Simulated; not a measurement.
# TiCl (sextet): PBE, BLYP, r2SCAN, B97M-V, PBE0 over vertical spin and charge gaps, def2-QZVPP

Aim: run TiCl (sextet) with these functionals over vertical spin and charge gaps, and hold them against the top wave-function level at the same points.

The runs use an electronic-structure code, Gaussian basis; def2-QZVPP, all electrons in the functionals.

The runs, in order: PBE, BLYP, r2SCAN, B97M-V, PBE0, at charge 0, sextet; charge 0, quartet; charge 0, octet; charge 1, quintet; charge 1, septet.

### Step 1. The geometry

The geometry is a PBE0/def2-TZVP stationary point (not a proven minimum).

2 atoms, charge 0, spin multiplicity 6.

Atoms are counted from 1 here; the program's logs count them from 0.

No contacts short enough for the rule that draws bonds.

Coordinates:

```xyz
2
ClTi
Ti    0.0000    0.0000    0.0000
Cl    0.0000    0.0000    3.2806
```

No dispersion term is added; B97M-V holds VV10 nonlocal correlation.

The geometry shown and the zero of energy belong to the point charge 0, sextet. The yardstick, UCCSD(T), and other wave-function levels (R restricted, U unrestricted, valence and pair active spaces) come from earlier runs.

### Step 2. PBE, charge 0, sextet

The input, in.yaml:

```yaml
crystal:
  periodic: [false, false, false]
  atoms:
    - {symbol: Ti, position_ang: [0.000000, 0.000000, 0.000000]}
    - {symbol: Cl, position_ang: [0.000000, 0.000000, 3.280600]}
basis:
  gaussian: {orbitals: "def2-QZVPP.json"}
magnetization: {spin_polarized: true, initial_magnetization: 5}
hamiltonian: {xc: {name: PBE}}
output: {orbitals: {seedname: orbitals}}
```

The run is started by

```console
dft run in.yaml --threads 2 --pin off --events-out ev --progress --plain --max-ram 24576MiB --backend cuda --devices 0, --max-vram 18GiB
```

The program printed:

```text
Functional definition: PBE
  name "PBE"
  cite "Perdew, Burke & Ernzerhof, Phys. Rev. Lett. 77, 3865 (1996) doi:10.1103/PhysRevLett.77.3865"
  parent pbe
  parameter kappa = 0.804
  parameter beta = 0.06672455060314922
  exchange = pbe_x(kappa = kappa, mu = beta*pi^2/3)
  correlation = pbe_c(beta = beta)
798 factors; their error is unknown
mean field evaluation 1: about -35603.5982 eV, gradient 6.5e1 eV
mean field evaluation 2: about -35539.1679 eV, gradient 1.2e2 eV
mean field evaluation 4: about -35621.6773 eV, gradient 1.3e1 eV
mean field evaluation 8: about -35622.6654 eV, gradient 6.3e-2 eV
mean field evaluation 16: about -35622.6585 eV, gradient 1.1e-5 eV
mean field evaluation 32: about -35622.6585 eV, gradient 2.1e-5 eV
mean field evaluation 64: about -35622.3528 eV, gradient 7.8e0 eV
mean field evaluation 96: about -35622.5906 eV, gradient 5.2e-5 eV
mean field evaluation 128: about -35622.4779 eV, gradient 7.6e-1 eV
mean field evaluation 160: about -35618.7023 eV, gradient 1.8e1 eV
mean field evaluation 192: about -35622.3601 eV, gradient 2.4e-1 eV
mean field evaluation 224: about -35622.3615 eV, gradient 7.7e-2 eV
mean field -35622.65848922 eV, -1309.1085535737 hartree, gradient 2.2e-6 eV, S^2 8.753580; 16 other end points of the search recorded, 0 dependent functions left out
reference -35622.65853449 eV, -1309.1085552373 hartree; 22, 17 occupied and 141, 146 virtual orbitals, 798 factors
Total energy: -35622.65853449 eV, -1309.1085552373 hartree
```

Wall time 46 s (1 × H100 (card shared with other runs) with 2 threads of AMD EPYC 7R13, shared host); peak host memory 0.84 GiB.

From the report: ⟨S²⟩ of the determinant 8.754 (pure sextet: 8.75).

### Step 3. PBE, charge 0, quartet

in.yaml, as its differences from that of step 2:

```diff
@@ -7,3 +7,3 @@
   gaussian: {orbitals: "def2-QZVPP.json"}
-magnetization: {spin_polarized: true, initial_magnetization: 5}
+magnetization: {spin_polarized: true, initial_magnetization: 3}
 hamiltonian: {xc: {name: PBE}}
```

Same command.

The program printed, cut to the lines that bear on the results:

```text
Functional definition: PBE
  name "PBE"
  cite "Perdew, Burke & Ernzerhof, Phys. Rev. Lett. 77, 3865 (1996) doi:10.1103/PhysRevLett.77.3865"
  parent pbe
[...]
798 factors; their error is unknown
[...]
mean field -35625.49658761 eV, -1309.2128517658 hartree, gradient 7.4e-6 eV, S^2 3.793076; 15 other end points of the search recorded, 0 dependent functions left out
reference -35625.49663188 eV, -1309.2128533927 hartree; 21, 18 occupied and 142, 145 virtual orbitals, 798 factors
Total energy: -35625.49663188 eV, -1309.2128533927 hartree
```

Run time: 32 s. Hardware: 1 × H100 (card shared with other runs) with 2 threads of AMD EPYC 7R13, shared host; peak host memory 0.85 GiB.

From the report: ⟨S²⟩ of the determinant 3.793 (pure quartet: 3.75).

From charge 0, sextet: -2.838 eV.

### Step 4. PBE, charge 0, octet

in.yaml, as its differences from that of step 3:

```diff
@@ -7,3 +7,3 @@
   gaussian: {orbitals: "def2-QZVPP.json"}
-magnetization: {spin_polarized: true, initial_magnetization: 3}
+magnetization: {spin_polarized: true, initial_magnetization: 7}
 hamiltonian: {xc: {name: PBE}}
```

Launched as before.

The program printed, cut to the lines that bear on the results:

```text
Functional definition: PBE
  name "PBE"
  cite "Perdew, Burke & Ernzerhof, Phys. Rev. Lett. 77, 3865 (1996) doi:10.1103/PhysRevLett.77.3865"
  parent pbe
[...]
798 factors; their error is unknown
[...]
mean field -35613.64826805 eV, -1308.7774340530 hartree, gradient 1.9e-6 eV, S^2 15.753370; 6 other end points of the search recorded, 0 dependent functions left out
reference -35613.64830875 eV, -1308.7774355487 hartree; 23, 16 occupied and 140, 147 virtual orbitals, 798 factors
Total energy: -35613.64830875 eV, -1308.7774355487 hartree
```

Run time: 17 s. Hardware: 1 × H100 (card shared with other runs) with 2 threads of AMD EPYC 7R13, shared host; peak host memory 0.82 GiB.

From the report: ⟨S²⟩ of the determinant 15.753 (pure octet: 15.75).

From charge 0, sextet: +9.010 eV.

### Step 5. PBE, charge 1, quintet

in.yaml, as its differences from that of step 4:

```diff
@@ -7,3 +7,4 @@
   gaussian: {orbitals: "def2-QZVPP.json"}
-magnetization: {spin_polarized: true, initial_magnetization: 7}
+total_charge: 1
+magnetization: {spin_polarized: true, initial_magnetization: 4}
 hamiltonian: {xc: {name: PBE}}
```

Launched as before.

The program printed, cut to the lines that bear on the results:

```text
Functional definition: PBE
  name "PBE"
  cite "Perdew, Burke & Ernzerhof, Phys. Rev. Lett. 77, 3865 (1996) doi:10.1103/PhysRevLett.77.3865"
  parent pbe
[...]
798 factors; their error is unknown
[...]
mean field -35616.59660310 eV, -1308.8857833675 hartree, gradient 2.0e-6 eV, S^2 6.003945; 24 other end points of the search recorded, 0 dependent functions left out
reference -35616.59665236 eV, -1308.8857851779 hartree; 21, 17 occupied and 142, 146 virtual orbitals, 798 factors
Total energy: -35616.59665236 eV, -1308.8857851779 hartree
```

Wall time 86 s (1 × H100 (card shared with other runs) with 2 threads of AMD EPYC 7R13, shared host); peak host memory 0.84 GiB.

From the report: ⟨S²⟩ of the determinant 6.004 (pure quintet: 6.00).

From charge 0, sextet: +6.062 eV.

### Step 6. PBE, charge 1, septet

in.yaml, as its differences from that of step 5:

```diff
@@ -8,3 +8,3 @@
 total_charge: 1
-magnetization: {spin_polarized: true, initial_magnetization: 4}
+magnetization: {spin_polarized: true, initial_magnetization: 6}
 hamiltonian: {xc: {name: PBE}}
```

Same command.

The program printed, cut to the lines that bear on the results:

```text
Functional definition: PBE
  name "PBE"
  cite "Perdew, Burke & Ernzerhof, Phys. Rev. Lett. 77, 3865 (1996) doi:10.1103/PhysRevLett.77.3865"
  parent pbe
[...]
798 factors; their error is unknown
[...]
mean field -35609.91990933 eV, -1308.6404193974 hartree, gradient 4.7e-6 eV, S^2 12.003583; 8 other end points of the search recorded, 0 dependent functions left out
reference -35609.91996135 eV, -1308.6404213091 hartree; 22, 16 occupied and 141, 147 virtual orbitals, 798 factors
Total energy: -35609.91996135 eV, -1308.6404213091 hartree
```

Run time: 11 s. Hardware: 1 × H100 (card shared with other runs) with 2 threads of AMD EPYC 7R13, shared host; peak host memory 0.85 GiB.

From the report: ⟨S²⟩ of the determinant 12.004 (pure septet: 12.00).

From charge 0, sextet: +12.739 eV.

### Step 7. BLYP, charge 0, sextet

The input, in.yaml:

```yaml
crystal:
  periodic: [false, false, false]
  atoms:
    - {symbol: Ti, position_ang: [0.000000, 0.000000, 0.000000]}
    - {symbol: Cl, position_ang: [0.000000, 0.000000, 3.280600]}
basis:
  gaussian: {orbitals: "def2-QZVPP.json"}
magnetization: {spin_polarized: true, initial_magnetization: 5}
hamiltonian: {xc: {name: BLYP}}
```

Launched as before.

The program printed, cut to the lines that bear on the results:

```text
Functional definition: BLYP
  name "BLYP"
  cite "Becke, Phys. Rev. A 38, 3098 (1988) doi:10.1103/PhysRevA.38.3098"
  cite "Lee, Yang & Parr, Phys. Rev. B 37, 785 (1988) doi:10.1103/PhysRevB.37.785"
[...]
798 factors; their error is unknown
[...]
mean field -35634.71698596 eV, -1309.5516951554 hartree, gradient 2.2e-6 eV, S^2 8.753136; 15 other end points of the search recorded, 0 dependent functions left out
reference -35634.71726082 eV, -1309.5517052564 hartree; 22, 17 occupied and 141, 146 virtual orbitals, 798 factors
Total energy: -35634.71726082 eV, -1309.5517052564 hartree
```

Wall time 19 s (1 × H100 (card shared with other runs) with 2 threads of AMD EPYC 7R13, shared host); peak host memory 0.85 GiB.

From the report: ⟨S²⟩ of the determinant 8.753 (pure sextet: 8.75).

### Step 8. BLYP, charge 0, quartet

in.yaml, as its differences from that of step 7:

```diff
@@ -7,3 +7,3 @@
   gaussian: {orbitals: "def2-QZVPP.json"}
-magnetization: {spin_polarized: true, initial_magnetization: 5}
+magnetization: {spin_polarized: true, initial_magnetization: 3}
 hamiltonian: {xc: {name: BLYP}}
```

Same command.

The program printed, cut to the lines that bear on the results:

```text
Functional definition: BLYP
  name "BLYP"
  cite "Becke, Phys. Rev. A 38, 3098 (1988) doi:10.1103/PhysRevA.38.3098"
  cite "Lee, Yang & Parr, Phys. Rev. B 37, 785 (1988) doi:10.1103/PhysRevB.37.785"
[...]
798 factors; their error is unknown
[...]
mean field -35637.63857086 eV, -1309.6590614201 hartree, gradient 9.8e-6 eV, S^2 3.773874; 11 other end points of the search recorded, 0 dependent functions left out
reference -35637.63884459 eV, -1309.6590714796 hartree; 21, 18 occupied and 142, 145 virtual orbitals, 798 factors
Total energy: -35637.63884459 eV, -1309.6590714796 hartree
```

Wall time 43 s (1 × H100 (card shared with other runs) with 2 threads of AMD EPYC 7R13, shared host); peak host memory 0.85 GiB.

From the report: ⟨S²⟩ of the determinant 3.774 (pure quartet: 3.75).

From charge 0, sextet: -2.922 eV.

### Step 9. BLYP, charge 0, octet

in.yaml, as its differences from that of step 8:

```diff
@@ -7,3 +7,3 @@
   gaussian: {orbitals: "def2-QZVPP.json"}
-magnetization: {spin_polarized: true, initial_magnetization: 3}
+magnetization: {spin_polarized: true, initial_magnetization: 7}
 hamiltonian: {xc: {name: BLYP}}
```

The command is unchanged.

The program printed, cut to the lines that bear on the results:

```text
Functional definition: BLYP
  name "BLYP"
  cite "Becke, Phys. Rev. A 38, 3098 (1988) doi:10.1103/PhysRevA.38.3098"
  cite "Lee, Yang & Parr, Phys. Rev. B 37, 785 (1988) doi:10.1103/PhysRevB.37.785"
[...]
798 factors; their error is unknown
[...]
mean field -35625.54014281 eV, -1309.2144523900 hartree, gradient 3.8e-6 eV, S^2 15.752803; 4 other end points of the search recorded, 0 dependent functions left out
reference -35625.54041204 eV, -1309.2144622839 hartree; 23, 16 occupied and 140, 147 virtual orbitals, 798 factors
Total energy: -35625.54041204 eV, -1309.2144622839 hartree
```

Run time: 15 s. Hardware: 1 × H100 (card shared with other runs) with 2 threads of AMD EPYC 7R13, shared host; peak host memory 0.82 GiB.

From the report: ⟨S²⟩ of the determinant 15.753 (pure octet: 15.75).

From charge 0, sextet: +9.177 eV.

### Step 10. BLYP, charge 1, quintet

in.yaml, as its differences from that of step 9:

```diff
@@ -7,3 +7,4 @@
   gaussian: {orbitals: "def2-QZVPP.json"}
-magnetization: {spin_polarized: true, initial_magnetization: 7}
+total_charge: 1
+magnetization: {spin_polarized: true, initial_magnetization: 4}
 hamiltonian: {xc: {name: BLYP}}
```

Launched as before.

The program printed, cut to the lines that bear on the results:

```text
Functional definition: BLYP
  name "BLYP"
  cite "Becke, Phys. Rev. A 38, 3098 (1988) doi:10.1103/PhysRevA.38.3098"
  cite "Lee, Yang & Parr, Phys. Rev. B 37, 785 (1988) doi:10.1103/PhysRevB.37.785"
[...]
798 factors; their error is unknown
[...]
mean field -35628.82015602 eV, -1309.3349906520 hartree, gradient 7.9e-6 eV, S^2 6.003309; 23 other end points of the search recorded, 0 dependent functions left out
reference -35628.82044959 eV, -1309.3350014406 hartree; 21, 17 occupied and 142, 146 virtual orbitals, 798 factors
Total energy: -35628.82044959 eV, -1309.3350014406 hartree
```

Wall time 68 s (1 × H100 (card shared with other runs) with 2 threads of AMD EPYC 7R13, shared host); peak host memory 0.84 GiB.

From the report: ⟨S²⟩ of the determinant 6.003 (pure quintet: 6.00).

From charge 0, sextet: +5.897 eV.

### Step 11. BLYP, charge 1, septet

in.yaml, as its differences from that of step 10:

```diff
@@ -8,3 +8,3 @@
 total_charge: 1
-magnetization: {spin_polarized: true, initial_magnetization: 4}
+magnetization: {spin_polarized: true, initial_magnetization: 6}
 hamiltonian: {xc: {name: BLYP}}
```

Same command.

The program printed, cut to the lines that bear on the results:

```text
Functional definition: BLYP
  name "BLYP"
  cite "Becke, Phys. Rev. A 38, 3098 (1988) doi:10.1103/PhysRevA.38.3098"
  cite "Lee, Yang & Parr, Phys. Rev. B 37, 785 (1988) doi:10.1103/PhysRevB.37.785"
[...]
798 factors; their error is unknown
[...]
mean field -35622.00644819 eV, -1309.0845915079 hartree, gradient 7.6e-7 eV, S^2 12.003064; 8 other end points of the search recorded, 0 dependent functions left out
reference -35622.00674479 eV, -1309.0846024077 hartree; 22, 16 occupied and 141, 147 virtual orbitals, 798 factors
Total energy: -35622.00674479 eV, -1309.0846024077 hartree
```

It took 15 s on 1 × H100 (card shared with other runs) with 2 threads of AMD EPYC 7R13, shared host; peak host memory 0.86 GiB.

From the report: ⟨S²⟩ of the determinant 12.003 (pure septet: 12.00).

From charge 0, sextet: +12.711 eV.

### Step 12. r2SCAN, charge 0, sextet

The input, in.yaml:

```yaml
crystal:
  periodic: [false, false, false]
  atoms:
    - {symbol: Ti, position_ang: [0.000000, 0.000000, 0.000000]}
    - {symbol: Cl, position_ang: [0.000000, 0.000000, 3.280600]}
basis:
  gaussian: {orbitals: "def2-QZVPP.json"}
magnetization: {spin_polarized: true, initial_magnetization: 5}
hamiltonian: {xc: {name: r2SCAN}}
```

Same command.

The program printed, cut to the lines that bear on the results:

```text
Functional definition: r2SCAN
  name "r2SCAN"
  cite "Furness, Kaplan, Ning, Perdew & Sun, J. Phys. Chem. Lett. 11, 8208 (2020) doi:10.1021/acs.jpclett.0c02405"
  cite "Furness, Kaplan, Ning, Perdew & Sun, J. Phys. Chem. Lett. 11, 9248 (2020) doi:10.1021/acs.jpclett.0c03077"
  parent r2scan
[...]
798 factors; their error is unknown
[...]
mean field -35632.44392788 eV, -1309.4681618116 hartree, gradient 3.6e-6 eV, S^2 8.757572; 7 other end points of the search recorded, 0 dependent functions left out
reference -35632.44395099 eV, -1309.4681626609 hartree; 22, 17 occupied and 141, 146 virtual orbitals, 798 factors
Total energy: -35632.44395099 eV, -1309.4681626609 hartree
```

Wall time 36 s (1 × H100 (card shared with other runs) with 2 threads of AMD EPYC 7R13, shared host); peak host memory 0.88 GiB.

From the report: ⟨S²⟩ of the determinant 8.758 (pure sextet: 8.75).

### Step 13. r2SCAN, charge 0, quartet

in.yaml, as its differences from that of step 12:

```diff
@@ -7,3 +7,3 @@
   gaussian: {orbitals: "def2-QZVPP.json"}
-magnetization: {spin_polarized: true, initial_magnetization: 5}
+magnetization: {spin_polarized: true, initial_magnetization: 3}
 hamiltonian: {xc: {name: r2SCAN}}
```

Launched as before.

The program printed, cut to the lines that bear on the results:

```text
Functional definition: r2SCAN
  name "r2SCAN"
  cite "Furness, Kaplan, Ning, Perdew & Sun, J. Phys. Chem. Lett. 11, 8208 (2020) doi:10.1021/acs.jpclett.0c02405"
  cite "Furness, Kaplan, Ning, Perdew & Sun, J. Phys. Chem. Lett. 11, 9248 (2020) doi:10.1021/acs.jpclett.0c03077"
  parent r2scan
[...]
798 factors; their error is unknown
[...]
mean field -35635.17656450 eV, -1309.5685843553 hartree, gradient 1.7e-6 eV, S^2 3.805405; 11 other end points of the search recorded, 0 dependent functions left out
reference -35635.17658769 eV, -1309.5685852074 hartree; 21, 18 occupied and 142, 145 virtual orbitals, 798 factors
Total energy: -35635.17658769 eV, -1309.5685852074 hartree
```

Run time: 31 s. Hardware: 1 × H100 (card shared with other runs) with 2 threads of AMD EPYC 7R13, shared host; peak host memory 0.86 GiB.

From the report: ⟨S²⟩ of the determinant 3.805 (pure quartet: 3.75).

From charge 0, sextet: -2.733 eV.

### Step 14. r2SCAN, charge 0, octet

in.yaml, as its differences from that of step 13:

```diff
@@ -7,3 +7,3 @@
   gaussian: {orbitals: "def2-QZVPP.json"}
-magnetization: {spin_polarized: true, initial_magnetization: 3}
+magnetization: {spin_polarized: true, initial_magnetization: 7}
 hamiltonian: {xc: {name: r2SCAN}}
```

The command is unchanged.

The program printed, cut to the lines that bear on the results:

```text
Functional definition: r2SCAN
  name "r2SCAN"
  cite "Furness, Kaplan, Ning, Perdew & Sun, J. Phys. Chem. Lett. 11, 8208 (2020) doi:10.1021/acs.jpclett.0c02405"
  cite "Furness, Kaplan, Ning, Perdew & Sun, J. Phys. Chem. Lett. 11, 9248 (2020) doi:10.1021/acs.jpclett.0c03077"
  parent r2scan
[...]
798 factors; their error is unknown
[...]
mean field -35623.15797366 eV, -1309.1269092883 hartree, gradient 3.9e-6 eV, S^2 15.757423; 24 other end points of the search recorded, 0 dependent functions left out
reference -35623.15800679 eV, -1309.1269105060 hartree; 23, 16 occupied and 140, 147 virtual orbitals, 798 factors
Total energy: -35623.15800679 eV, -1309.1269105060 hartree
```

Run time: 1.7 min. Hardware: 1 × H100 (card shared with other runs) with 2 threads of AMD EPYC 7R13, shared host; peak host memory 0.88 GiB.

From the report: ⟨S²⟩ of the determinant 15.757 (pure octet: 15.75).

From charge 0, sextet: +9.286 eV.

### Step 15. r2SCAN, charge 1, quintet

in.yaml, as its differences from that of step 14:

```diff
@@ -7,3 +7,4 @@
   gaussian: {orbitals: "def2-QZVPP.json"}
-magnetization: {spin_polarized: true, initial_magnetization: 7}
+total_charge: 1
+magnetization: {spin_polarized: true, initial_magnetization: 4}
 hamiltonian: {xc: {name: r2SCAN}}
```

The command is unchanged.

The program printed, cut to the lines that bear on the results:

```text
Functional definition: r2SCAN
  name "r2SCAN"
  cite "Furness, Kaplan, Ning, Perdew & Sun, J. Phys. Chem. Lett. 11, 8208 (2020) doi:10.1021/acs.jpclett.0c02405"
  cite "Furness, Kaplan, Ning, Perdew & Sun, J. Phys. Chem. Lett. 11, 9248 (2020) doi:10.1021/acs.jpclett.0c03077"
  parent r2scan
[...]
798 factors; their error is unknown
[...]
mean field -35626.41926436 eV, -1309.2467595111 hartree, gradient 1.5e-6 eV, S^2 6.008103; 23 other end points of the search recorded, 0 dependent functions left out
reference -35626.41928375 eV, -1309.2467602235 hartree; 21, 17 occupied and 142, 146 virtual orbitals, 798 factors
Total energy: -35626.41928375 eV, -1309.2467602235 hartree
```

Run time: 55 s. Hardware: 1 × H100 (card shared with other runs) with 2 threads of AMD EPYC 7R13, shared host; peak host memory 0.87 GiB.

From the report: ⟨S²⟩ of the determinant 6.008 (pure quintet: 6.00).

From charge 0, sextet: +6.025 eV.

### Step 16. r2SCAN, charge 1, septet

in.yaml, as its differences from that of step 15:

```diff
@@ -8,3 +8,3 @@
 total_charge: 1
-magnetization: {spin_polarized: true, initial_magnetization: 4}
+magnetization: {spin_polarized: true, initial_magnetization: 6}
 hamiltonian: {xc: {name: r2SCAN}}
```

Same command.

The program printed, cut to the lines that bear on the results:

```text
Functional definition: r2SCAN
  name "r2SCAN"
  cite "Furness, Kaplan, Ning, Perdew & Sun, J. Phys. Chem. Lett. 11, 8208 (2020) doi:10.1021/acs.jpclett.0c02405"
  cite "Furness, Kaplan, Ning, Perdew & Sun, J. Phys. Chem. Lett. 11, 9248 (2020) doi:10.1021/acs.jpclett.0c03077"
  parent r2scan
[...]
798 factors; their error is unknown
[...]
mean field -35619.63478499 eV, -1308.9974344928 hartree, gradient 7.7e-6 eV, S^2 12.007473; 9 other end points of the search recorded, 0 dependent functions left out
reference -35619.63480692 eV, -1308.9974352986 hartree; 22, 16 occupied and 141, 147 virtual orbitals, 798 factors
Total energy: -35619.63480692 eV, -1308.9974352986 hartree
```

Wall time 13 s (1 × H100 (card shared with other runs) with 2 threads of AMD EPYC 7R13, shared host); peak host memory 0.87 GiB.

From the report: ⟨S²⟩ of the determinant 12.007 (pure septet: 12.00).

From charge 0, sextet: +12.809 eV.

### Step 17. B97M-V, charge 0, sextet

The input, in.yaml:

```yaml
crystal:
  periodic: [false, false, false]
  atoms:
    - {symbol: Ti, position_ang: [0.000000, 0.000000, 0.000000]}
    - {symbol: Cl, position_ang: [0.000000, 0.000000, 3.280600]}
basis:
  gaussian: {orbitals: "def2-QZVPP.json"}
magnetization: {spin_polarized: true, initial_magnetization: 5}
hamiltonian: {xc: {name: B97M-V}}
```

Same command.

The program printed, cut to the lines that bear on the results:

```text
Functional definition: B97M-V
  name "B97M-V"
  cite "Mardirossian & Head-Gordon, J. Chem. Phys. 142, 074111 (2015) doi:10.1063/1.4907719"
  cite "Becke, J. Chem. Phys. 107, 8554 (1997) doi:10.1063/1.475007"
  cite "Vydrov & Van Voorhis, J. Chem. Phys. 133, 244103 (2010) doi:10.1063/1.3521275"
  # Of w^i u^j: cxij and so on, Table III.
[...]
  gx(w, u) = cx00 + cx01*u + cx02*u^2 + (cx10 + cx11*u)*w
  gss(w, u) = css00 + css02*u^2 + css10*w + (css32*w^3 + css42*w^4)*u^2
  gos(w, u) = cos00 + cos01*u + cos03*u^3 + cos10*w + cos32*w^3*u^2
[...]
      + integral(e_c_pw_mod_opposite_spin*gos(b97_w_opposite, b97_u_opposite)) + vv10(b, c)
798 factors; their error is unknown
[...]
mean field -35624.99955710 eV, -1309.1945862313 hartree, gradient 2.7e-6 eV, S^2 8.755077; 14 other end points of the search recorded, 0 dependent functions left out
reference -35624.99962254 eV, -1309.1945886365 hartree; 22, 17 occupied and 141, 146 virtual orbitals, 798 factors
Total energy: -35624.99962254 eV, -1309.1945886365 hartree
```

It took 68 s on 1 × H100 (card shared with other runs) with 2 threads of AMD EPYC 7R13, shared host; peak host memory 0.94 GiB.

From the report: ⟨S²⟩ of the determinant 8.755 (pure sextet: 8.75).

[end of part 1 of 2]
